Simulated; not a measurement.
**C₂H₄ClGaS: a spread of methods and bases**

How do the results and run time of C₂H₄ClGaS respond when the settings are drawn wide?

Program: an electronic-structure code, Gaussian basis. Level of theory: the settings change from run to run. These are calculated values, not measurements.

**1. The molecule**

An earlier PBE0-D4 in a triple-zeta def2 set relaxation fixed the geometry.

SMILES `[Cl][Ga]1[CH2]S[CH2]1`, 9 atoms, charge 0, spin multiplicity 1.

Atoms are counted from 1 here; the program's logs count them from 0.

Bond lengths: Cl1–Ga2 2.138 Å, Ga2–C3 1.981 Å, Ga2–C5 1.981 Å, C3–S4 1.827 Å, C3–H6 1.091 Å, C3–H7 1.091 Å, S4–C5 1.827 Å, C5–H8 1.091 Å, C5–H9 1.091 Å. Angles: Cl1–Ga2–C3 136.5°, Cl1–Ga2–C5 136.5°, C3–Ga2–C5 87.0°, Ga2–C3–S4 88.2°, Ga2–C3–H6 116.6°, Ga2–C3–H7 116.6°, S4–C3–H6 112.4°, S4–C3–H7 112.4°, H6–C3–H7 109.3°, C3–S4–C5 96.6°, Ga2–C5–S4 88.2°, Ga2–C5–H8 116.6°, Ga2–C5–H9 116.6°, S4–C5–H8 112.4°, S4–C5–H9 112.4°, H8–C5–H9 109.3°.

**2. wPBEh/cc-pVTZ-DK**

Input file in.yaml:

```yaml
crystal:
  periodic: [false, false, false]
  atoms:
    - {symbol: Cl, position_ang: [-1.609844, -1.607361, -2.230692]}
    - {symbol: Ga, position_ang: [-0.523578, -0.532565, -0.735761]}
    - {symbol: C, position_ang: [0.940620, 0.800895, -0.704755]}
    - {symbol: S, position_ang: [0.824755, 0.800059, 1.118905]}
    - {symbol: C, position_ang: [-0.527875, -0.422414, 1.241814]}
    - {symbol: H, position_ang: [1.915800, 0.463251, -1.058882]}
    - {symbol: H, position_ang: [0.718836, 1.779008, -1.134324]}
    - {symbol: H, position_ang: [-1.423331, -0.005495, 1.705235]}
    - {symbol: H, position_ang: [-0.226883, -1.321681, 1.781359]}
basis:
  gaussian: {orbitals: cc-pVTZ-DK}
hamiltonian: {xc: {name: wPBEh}}
```

Started as:

```
dft run in.yaml --threads 4 --pin off --events-out ev --progress --plain --max-ram 10444MiB
```

The program printed:

```text
Functional definition: wPBEh
  name "wPBEh"
  cite "Heyd, Scuseria & Ernzerhof, J. Chem. Phys. 118, 8207 (2003) doi:10.1063/1.1564060"
  cite "Krukau, Vydrov, Izmaylov & Scuseria, J. Chem. Phys. 125, 224106 (2006) doi:10.1063/1.2404663"
  cite "Heyd & Scuseria, J. Chem. Phys. 120, 7274 (2004) doi:10.1063/1.1668634"
  cite "Ernzerhof & Perdew, J. Chem. Phys. 109, 3313 (1998) doi:10.1063/1.476928"
  cite "Perdew, Burke & Ernzerhof, Phys. Rev. Lett. 77, 3865 (1996) doi:10.1103/PhysRevLett.77.3865"
  parent pbe
  parameter a = 0.25
  parameter omega = 0.11/bohr
  exchange = wpbe_x - a*pbe_x_sr(omega) + a*exact_x_sr(omega)
  correlation = pbe_c
1594 factors; their error is unknown
111 factors; integrals over basis functions are off by at most 2.9e-7 eV
mean field evaluation 1: about -78438.4511 eV, gradient 6.8e1 eV
mean field evaluation 2: about -78425.4046 eV, gradient 9.3e1 eV
mean field evaluation 4: about -78448.5387 eV, gradient 5.5e0 eV
mean field evaluation 8: about -78448.6169 eV, gradient 8.7e-2 eV
mean field evaluation 16: about -78448.9229 eV, gradient 7.1e-5 eV
mean field -78448.92287731 eV, -2882.9447411512 hartree, gradient 7.0e-5 eV, S^2 0.000000; 0 other end points of the search recorded, 0 dependent functions left out
reference -78448.92291843 eV, -2882.9447426624 hartree; 40, 40 occupied and 187, 187 virtual orbitals, 1594 factors
Total energy: -78448.92291843 eV, -2882.9447426624 hartree
Relativity: scalar
```

It took 3.1 s on 4 threads of Intel Xeon Platinum 8488C, shared host; peak memory 0.68 GiB.

**3. B97M-V/aug-cc-pVDZ**

Set apart from the defaults: finite nuclei.

Edit in.yaml of step 2 so:

```diff
@@ -13,3 +13,4 @@
 basis:
-  gaussian: {orbitals: cc-pVTZ-DK}
-hamiltonian: {xc: {name: wPBEh}}
+  gaussian: {orbitals: aug-cc-pVDZ, nuclear_model: gaussian}
+hamiltonian: {xc: {name: B97M-V}}
+output: {forces: true}
```

Launched as before.

The program printed (excerpt; [...] marks lines left out):

```text
Functional definition: B97M-V
  name "B97M-V"
  cite "Mardirossian & Head-Gordon, J. Chem. Phys. 142, 074111 (2015) doi:10.1063/1.4907719"
  cite "Becke, J. Chem. Phys. 107, 8554 (1997) doi:10.1063/1.475007"
  cite "Vydrov & Van Voorhis, J. Chem. Phys. 133, 244103 (2010) doi:10.1063/1.3521275"
  # Of w^i u^j: cxij and so on, Table III.
[...]
  gx(w, u) = cx00 + cx01*u + cx02*u^2 + (cx10 + cx11*u)*w
  gss(w, u) = css00 + css02*u^2 + css10*w + (css32*w^3 + css42*w^4)*u^2
  gos(w, u) = cos00 + cos01*u + cos03*u^3 + cos10*w + cos32*w^3*u^2
[...]
      + integral(e_c_pw_mod_opposite_spin*gos(b97_w_opposite, b97_u_opposite)) + vv10(b, c)
1815 factors; their error is unknown
[...]
mean field -77859.81458383 eV, -2861.2954106781 hartree, gradient 1.2e-5 eV, S^2 0.000000; 0 other end points of the search recorded, 0 dependent functions left out
[...]
Total energy: -77859.81469614 eV, -2861.2954148054 hartree
Atom 0 at    -1.609844    -1.607361    -2.230692 Å, force    -0.190221    -0.188102    -0.261715 eV/Å
Atom 1 at    -0.523578    -0.532565    -0.735761 Å, force     0.107917     0.106097     0.148089 eV/Å
Atom 2 at     0.940620     0.800895    -0.704755 Å, force    -0.098686    -0.100815    -0.208577 eV/Å
Atom 3 at     0.824755     0.800059     1.118905 Å, force     0.273317     0.270022     0.375885 eV/Å
Atom 4 at    -0.527875    -0.422414     1.241814 Å, force    -0.153053    -0.146104    -0.136511 eV/Å
Atom 5 at     1.915800     0.463251    -1.058882 Å, force     0.106740    -0.010811    -0.027666 eV/Å
Atom 6 at     0.718836     1.779008    -1.134324 Å, force     0.001436     0.105083    -0.034064 eV/Å
Atom 7 at    -1.423331    -0.005495     1.705235 Å, force    -0.076296     0.040329     0.068974 eV/Å
Atom 8 at    -0.226883    -1.321681     1.781359 Å, force     0.028847    -0.075699     0.075586 eV/Å
Dipole moment:    -0.007150    -0.006695    -0.009602 e Å
```

Wall time 7 s (4 threads of Intel Xeon Platinum 8488C, shared host); peak memory 0.4 GiB.

Largest force 0.537 eV/Å, dipole 0.07 D.

**4. LC-wPBE/STO-3G**

Options: multiplicity 3, finite nuclei.

Edit in.yaml of step 3 so:

```diff
@@ -13,4 +13,5 @@
 basis:
-  gaussian: {orbitals: aug-cc-pVDZ, nuclear_model: gaussian}
-hamiltonian: {xc: {name: B97M-V}}
+  gaussian: {orbitals: STO-3G, nuclear_model: gaussian}
+magnetization: {spin_polarized: true, initial_magnetization: 2}
+hamiltonian: {xc: {name: LC-wPBE}}
 output: {forces: true}
```

The command is unchanged.

The program printed (excerpt; [...] marks lines left out):

```text
Functional definition: LC-wPBE
  name "LC-wPBE"
  cite "Vydrov & Scuseria, J. Chem. Phys. 125, 234109 (2006) doi:10.1063/1.2409292"
  cite "Heyd & Scuseria, J. Chem. Phys. 120, 7274 (2004) doi:10.1063/1.1668634"
  cite "Ernzerhof & Perdew, J. Chem. Phys. 109, 3313 (1998) doi:10.1063/1.476928"
  cite "Perdew, Burke & Ernzerhof, Phys. Rev. Lett. 77, 3865 (1996) doi:10.1103/PhysRevLett.77.3865"
  parent pbe
[...]
575 factors; integrals over basis functions are off by at most 5.7e-5 eV
250 factors; integrals over basis functions are off by at most 1.1e-6 eV
[...]
mean field -76962.18814070 eV, -2828.3082473259 hartree, gradient 4.2e-7 eV, S^2 2.009865; 4 other end points of the search recorded, 0 dependent functions left out
[...]
reference -76962.18814070 eV, -2828.3082473261 hartree; 41, 39 occupied and 9, 11 virtual orbitals, 575 factors
Total energy: -76962.18814070 eV, -2828.3082473261 hartree
Atom 0 at    -1.609844    -1.607361    -2.230692 Å, force     0.326305     0.322376     0.448761 eV/Å
Atom 1 at    -0.523578    -0.532565    -0.735761 Å, force     0.320674     0.318390     0.442007 eV/Å
Atom 2 at     0.940620     0.800895    -0.704755 Å, force    -1.853724    -1.635897     0.858784 eV/Å
Atom 3 at     0.824755     0.800059     1.118905 Å, force     0.680080     0.672472     0.935664 eV/Å
Atom 4 at    -0.527875    -0.422414     1.241814 Å, force     0.670065     0.466510    -2.486633 eV/Å
Atom 5 at     1.915800     0.463251    -1.058882 Å, force     0.118673    -0.124216    -0.098653 eV/Å
Atom 6 at     0.718836     1.779008    -1.134324 Å, force    -0.105835     0.122713    -0.112697 eV/Å
Atom 7 at    -1.423331    -0.005495     1.705235 Å, force    -0.190317     0.052337    -0.000712 eV/Å
Atom 8 at    -0.226883    -1.321681     1.781359 Å, force     0.034080    -0.194685     0.013479 eV/Å
Dipole moment:     0.173993     0.172133     0.239437 e Å
```

Run time: 4.3 s. Hardware: 4 threads of Intel Xeon Platinum 8488C, shared host.

Largest force 2.617 eV/Å, dipole 1.64 D, ⟨S²⟩ 2.010.

**5. r2SCAN/def2-TZVPP**

This run has finite nuclei, the search for lower states set to off.

Edit in.yaml of step 4 so:

```diff
@@ -13,5 +13,5 @@
 basis:
-  gaussian: {orbitals: STO-3G, nuclear_model: gaussian}
-magnetization: {spin_polarized: true, initial_magnetization: 2}
-hamiltonian: {xc: {name: LC-wPBE}}
+  gaussian: {orbitals: def2-TZVPP, nuclear_model: gaussian}
+hamiltonian: {xc: {name: r2SCAN}}
+scf: {lower_state_search: off}
 output: {forces: true}
```

Launched as before.

The program printed (excerpt; [...] marks lines left out):

```text
Functional definition: r2SCAN
  name "r2SCAN"
  cite "Furness, Kaplan, Ning, Perdew & Sun, J. Phys. Chem. Lett. 11, 8208 (2020) doi:10.1021/acs.jpclett.0c02405"
  cite "Furness, Kaplan, Ning, Perdew & Sun, J. Phys. Chem. Lett. 11, 9248 (2020) doi:10.1021/acs.jpclett.0c03077"
  parent r2scan
[...]
1542 factors; their error is unknown
[...]
mean field -77874.62661141 eV, -2861.8397426515 hartree, gradient 5.5e-6 eV, S^2 0.000000; 0 other end points of the search recorded, 0 dependent functions left out
[...]
reference -77874.62662296 eV, -2861.8397430758 hartree; 40, 40 occupied and 210, 210 virtual orbitals, 1542 factors
Total energy: -77874.62662296 eV, -2861.8397430758 hartree
Atom 0 at    -1.609844    -1.607361    -2.230692 Å, force    -0.015513    -0.015257    -0.021291 eV/Å
Atom 1 at    -0.523578    -0.532565    -0.735761 Å, force     0.004987     0.004221     0.006415 eV/Å
Atom 2 at     0.940620     0.800895    -0.704755 Å, force     0.027751     0.017007    -0.159117 eV/Å
Atom 3 at     0.824755     0.800059     1.118905 Å, force     0.110376     0.109008     0.151773 eV/Å
Atom 4 at    -0.527875    -0.422414     1.241814 Å, force    -0.118777    -0.105056     0.035113 eV/Å
Atom 5 at     1.915800     0.463251    -1.058882 Å, force    -0.003167     0.008291    -0.010436 eV/Å
Atom 6 at     0.718836     1.779008    -1.134324 Å, force     0.008887    -0.004812    -0.009442 eV/Å
Atom 7 at    -1.423331    -0.005495     1.705235 Å, force    -0.001193    -0.013209     0.003921 eV/Å
Atom 8 at    -0.226883    -1.321681     1.781359 Å, force    -0.013351    -0.000193     0.003064 eV/Å
Dipole moment:    -0.010339    -0.009854    -0.013993 e Å
Checks for a lower state left out: stability, starts, cluster_reference, orbital_swaps, neighbouring_geometries, increment
```

It took 2.8 s on 4 threads of Intel Xeon Platinum 8488C, shared host; peak memory 0.4 GiB.

Largest force 0.217 eV/Å, dipole 0.10 D.

**6. PBE0/6-31G**

This run has D3(BJ) dispersion.

Edit in.yaml of step 5 so:

```diff
@@ -13,5 +13,4 @@
 basis:
-  gaussian: {orbitals: def2-TZVPP, nuclear_model: gaussian}
-hamiltonian: {xc: {name: r2SCAN}}
-scf: {lower_state_search: off}
+  gaussian: {orbitals: 6-31G}
+hamiltonian: {xc: {name: PBE0}, dispersion: d3bj}
 output: {forces: true}
```

The command is unchanged.

The program printed (excerpt; [...] marks lines left out):

```text
Functional definition: PBE0
  name "PBE0"
  cite "Adamo & Barone, J. Chem. Phys. 110, 6158 (1999) doi:10.1063/1.478522"
  cite "Perdew, Burke & Ernzerhof, Phys. Rev. Lett. 77, 3865 (1996) doi:10.1103/PhysRevLett.77.3865"
  parent pbe
[...]
915 factors; integrals over basis functions are off by at most 2.0e-4 eV
[...]
mean field -77847.19723112 eV, -2860.8317315183 hartree, gradient 4.1e-5 eV, S^2 0.000000; 0 other end points of the search recorded, 0 dependent functions left out
[...]
reference -77847.19726388 eV, -2860.8317327220 hartree; 40, 40 occupied and 41, 41 virtual orbitals, 915 factors
Total energy: -77847.41246337 eV, -2860.8396411576 hartree
Atom 0 at    -1.609844    -1.607361    -2.230692 Å, force    -0.535047    -0.529308    -0.736281 eV/Å
Atom 1 at    -0.523578    -0.532565    -0.735761 Å, force     0.368516     0.364098     0.506824 eV/Å
Atom 2 at     0.940620     0.800895    -0.704755 Å, force    -0.160513    -0.213386    -1.193684 eV/Å
Atom 3 at     0.824755     0.800059     1.118905 Å, force     1.277003     1.261558     1.756192 eV/Å
Atom 4 at    -0.527875    -0.422414     1.241814 Å, force    -0.881466    -0.813966    -0.238022 eV/Å
Atom 5 at     1.915800     0.463251    -1.058882 Å, force     0.004683    -0.018843    -0.038673 eV/Å
Atom 6 at     0.718836     1.779008    -1.134324 Å, force    -0.015630     0.003755    -0.039727 eV/Å
Atom 7 at    -1.423331    -0.005495     1.705235 Å, force    -0.038903    -0.015633    -0.008877 eV/Å
Atom 8 at    -0.226883    -1.321681     1.781359 Å, force    -0.018643    -0.038274    -0.007753 eV/Å
Dipole moment:     0.029022     0.029169     0.040225 e Å
```

It took 1.6 s on 4 threads of Intel Xeon Platinum 8488C, shared host.

Largest force 2.511 eV/Å, dipole 0.28 D.

(Part 1 of 2 ends here.)
